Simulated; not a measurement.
# LiFeCuS2: a relaxation, part 2 of 2

The task: find the equilibrium cell of LiFeCuS2.

DFT PBEsol, scalar-relativistic, plane waves, PAW.

## (4) A reference point on a finer mesh

The input, input.yaml:

```yaml
crystal:
  lattice:
    - [3.7315030316, 0.0, 0.0]
    - [-1.8657515158, 3.2315764197, 0.0]
    - [0.0, 0.0, 6.1826086444]
  atoms:
    - { symbol: Li, position: [0.3333333333, 0.6666666667, 0.0080773112] }
    - { symbol: Fe, position: [0.6666666667, 0.3333333333, 0.6219862829], spin: 3.23 }
    - { symbol: Cu, position: [0.0, 0.0, 0.3687149846], spin: 0.21 }
    - { symbol: S, position: [0.6666666667, 0.3333333333, 0.248159248], spin: 0.14 }
    - { symbol: S, position: [0.0, 0.0, 0.7530621733], spin: 0.19 }
basis:
  ecutwfc: 420
kpoints:
  mp_grid: { grid: [18, 18, 10] }
hamiltonian:
  xc: pbesol
scf:
  occupations: { method: gaussian, width: 0.15 }
output:
  forces: true
  stress: true
  eigenvalues: true
  populations: true
  write_density: true
  write_potential: true
  elf: true
  volumetric_format: npy
magnetization:
  spin_polarized: true
```

On the command line:

```bash
> dft run input.yaml --threads 1 --pin off --max-ram 2560MiB --backend cpu --events-out ev --progress --plain --runs-dir out
```

The log of the run:

```text
Warning: RAYON_NUM_THREADS=1 ignored (pool sized by the plan → 1); use --threads N
Engine: dft, aarch64-unknown-linux-gnu
Pseudopotentials: kind: paw
Pseudopotential: Li, paw, valence charge 3, recommended cutoff 420 eV (normal), Li.paw
Pseudopotential: Fe, paw, valence charge 16, recommended cutoff 420 eV (normal), Fe.paw
Pseudopotential: Cu, paw, valence charge 19, recommended cutoff 420 eV (normal), Cu.paw
Pseudopotential: S, paw, valence charge 6, recommended cutoff 420 eV (normal), S.paw
Functional definition: PBEsol
  exchange = pbesol_x
  correlation = pbesol_c
Crystal: 5 atoms, lattice volume = 74.554 Å³
Basis set: ecut = 420 eV, 1473 PW (Γ), exchange–correlation on 50×50×90 points (8 copies of the dense FFT grid, shifted against one another)
Bands: 33, of which v1, the nominal top of the filled ones, is band 25 counted from 1 (24 counted from 0)
Symmetry: 6 space group operations
Space group: P3m1 (ITA 156), of the structure as read, at distance tolerance 4.2e-5 Å
Magnetic group: BNS 156.49 (UNI 1279), of the structure as read, at distance tolerance 4.2e-5 Å
k-points: 330 of 3240 (time reversal used)
Non-local potential: Li, projectors of the file, l = 0: 3, l = 1: 2, l = 2: 1
Non-local potential: Fe, projectors of the file, l = 0: 3, l = 1: 2, l = 2: 3, l = 3: 1
Non-local potential: Cu, projectors of the file, l = 0: 3, l = 1: 2, l = 2: 3, l = 3: 1
Non-local potential: S, projectors of the file, l = 0: 2, l = 1: 2, l = 2: 2
PAW form: soft (Blöchl's): semilocal exchange-correlation on the pseudo side does not see the compensation charge
PAW frozen core: Fe, regenerated for the run's functional, and the local potential with it (the file was generated under x = pbe(κ = 0.804, μ = 0.2195149727645171), c = pbe(β = 0.06672455060314922))
PAW frozen core: Cu, regenerated for the run's functional, and the local potential with it (the file was generated under x = pbe(κ = 0.804, μ = 0.2195149727645171), c = pbe(β = 0.06672455060314922))
PAW frozen core: S, regenerated for the run's functional, and the local potential with it (the file was generated under x = pbe(κ = 0.804, μ = 0.2195149727645171), c = pbe(β = 0.06672455060314922))
PAW one-centre angular grid: Li, 110 points (default); XC on 64 Gauss nodes
PAW one-centre angular grid: Fe, 590 points (default); XC on 64 Gauss nodes
PAW one-centre angular grid: Cu, 590 points (default); XC on 64 Gauss nodes
PAW one-centre angular grid: S, 110 points (default); XC on 64 Gauss nodes
Initial density: superposition of atomic densities (chi_scale 0.1, normalization cell, long waves kept (reshape's long-wave potential 0.05 eV rms))
Starting moments: Σ|m| = 3.77 μB on 4 of 5 sites
Initial wavefunctions: pseudopotential atomic-orbital guess
Functional: x = pbesol(κ = 0.804, μ = 0.12345679012345678), c = pbesol(β = 0.046)
SCF iter   1: F=—  HF=-13010.879642 eV  |F-HF|=—  |Δ(HF+E_count)|=         —  Δρ=4.40e-2 (↑2.69e-2 ↓4.40e-2)  dr2=3.67e0  dr2_m=1.01e-1  M=3.385 μB ∫|m|=3.392 μB  β_m=0.30  ethr=3.10e-3  ⟨swp⟩=5.3  Hψ=84257  notcnv=0
Mixer restart at iter 1: flushing history
preconditioner: auto → Kerker (q_TF=auto, 2.553 Å⁻¹)  [metal: Δε(μ)=0.001 eV  Ē_g=8.528 eV  σ=0.150 eV  W_gap=0.01  n_scr=22 (ndim 8)  ℏωp=24.3 eV  f_vac=0.000  D(μ)=3.32/eV (n_scr^D=34)]
spin=Collinear: Kerker preconditioning applied to the charge; magnetization (m = ρ↑ − ρ↓) channel mixes plain (no charge-response kernel on spin).
SCF iter   2: F=—  HF=-13012.109298 eV  |F-HF|=—  |Δ(HF+E_count)|=    1.23e0  Δρ=1.49e-2 (↑1.29e-2 ↓1.49e-2)  dr2=5.43e-1  dr2_m=3.61e-2  M=3.490 μB ∫|m|=3.503 μB  β_m=0.35  ethr=3.10e-3  ⟨swp⟩=2.2  Hψ=37655  notcnv=0  defer=1323
SCF iter   3: F=—  HF=-13012.694479 eV  |F-HF|=—  |Δ(HF+E_count)|=   5.85e-1  Δρ=2.01e-2 (↑7.57e-3 ↓2.01e-2)  dr2=6.21e-1  dr2_m=3.72e-2  M=3.533 μB ∫|m|=3.556 μB  β_m=0.39  ethr=1.09e-3  ⟨swp⟩=2.0  Hψ=33283  notcnv=0  defer=1332
SCF iter   4: F=—  HF=-13013.118208 eV  |F-HF|=—  |Δ(HF+E_count)|=   4.24e-1  Δρ=5.97e-3 (↑5.97e-3 ↓5.92e-3)  dr2=8.60e-2  dr2_m=1.06e-2  M=3.640 μB ∫|m|=3.675 μB  β_m=0.47  ethr=1.09e-3  ⟨swp⟩=2.1  Hψ=31571  notcnv=0  defer=1353
SCF iter   5: F=—  HF=-13013.162493 eV  |F-HF|=—  |Δ(HF+E_count)|=   4.43e-2  Δρ=6.72e-3 (↑3.80e-3 ↓6.72e-3)  dr2=4.08e-2  dr2_m=1.09e-2  M=3.745 μB ∫|m|=3.793 μB  β_m=0.74  ethr=1.72e-4  ⟨swp⟩=2.6  Hψ=36615  notcnv=0  defer=1343
SCF iter   6: F=—  HF=-13013.186814 eV  |F-HF|=—  |Δ(HF+E_count)|=   2.43e-2  Δρ=2.73e-3 (↑2.73e-3 ↓2.30e-3)  dr2=8.46e-3  dr2_m=2.07e-3  M=3.779 μB ∫|m|=3.827 μB  β_m=0.82  ethr=8.15e-5  ⟨swp⟩=2.1  Hψ=35770  notcnv=0  defer=1357
SCF iter   7: F=—  HF=-13013.185569 eV  |F-HF|=—  |Δ(HF+E_count)|=   1.24e-3  Δρ=1.35e-3 (↑4.06e-4 ↓1.35e-3)  dr2=1.71e-3  dr2_m=1.95e-4  M=3.798 μB ∫|m|=3.849 μB  β_m=0.91  ethr=1.69e-5  ⟨swp⟩=2.0  Hψ=31894  notcnv=0  defer=1361
SCF iter   8: F=—  HF=-13013.185657 eV  |F-HF|=—  |Δ(HF+E_count)|=   8.78e-5  Δρ=2.75e-4 (↑1.25e-4 ↓2.75e-4)  dr2=1.22e-4  dr2_m=1.24e-5  M=3.796 μB ∫|m|=3.848 μB  β_m=0.96  ethr=3.41e-6  ⟨swp⟩=1.9  Hψ=26262  notcnv=0  defer=1354
SCF iter   9: F=—  HF=-13013.185693 eV  |F-HF|=—  |Δ(HF+E_count)|=   3.55e-5  Δρ=1.26e-4 (↑1.10e-4 ↓1.26e-4)  dr2=4.04e-5  dr2_m=9.76e-7  M=3.793 μB ∫|m|=3.845 μB  β_m=0.98  ethr=2.44e-7  ⟨swp⟩=1.9  Hψ=26504  notcnv=0  defer=1353
SCF iter  10: F=—  HF=-13013.185694 eV  |F-HF|=—  |Δ(HF+E_count)|=   1.50e-6  Δρ=5.92e-5 (↑2.15e-5 ↓5.92e-5)  dr2=4.24e-6  dr2_m=6.85e-7  M=3.793 μB ∫|m|=3.845 μB  β_m=0.99  ethr=8.09e-8  ⟨swp⟩=2.0  Hψ=28075  notcnv=0  defer=1353
Error: SIGTERM received: cancelled by the caller after 10 completed SCF iterations
```

Run time: 4.3 min. Hardware: 1 thread of Arm Neoverse N1, shared host.

Time ran out before the run ended; nothing from it is used below.

## (5) Summary of results

What follows sums up all 2 parts. Changes of volume or cell count from the first structure of part 1.

```
                                                               quantity                                                                       value
                                                           relaxed cell  a = 3.732 Å, b = 3.732 Å, c = 6.183 Å, α = 90.00°, β = 90.00°, γ = 120.00°
                                                   space group (0.01 Å)                                                              P3m1 (No. 156)
                                                                 volume                                                               14.91 Å³/atom
formation energy (elements from runs with the same settings, not shown)                                                               -0.55 eV/atom
                                                           total moment                                                                3.82 μB/cell
                                                        gap on the mesh                                                                none (metal)
```

Relaxation lowered the volume by 5.1 %. With one magnetic atom in the cell only ferromagnetic order fits, and no U was applied, so an antiferromagnetic state was not tested. Without a U such compounds often come out metallic though many are antiferromagnetic insulators.
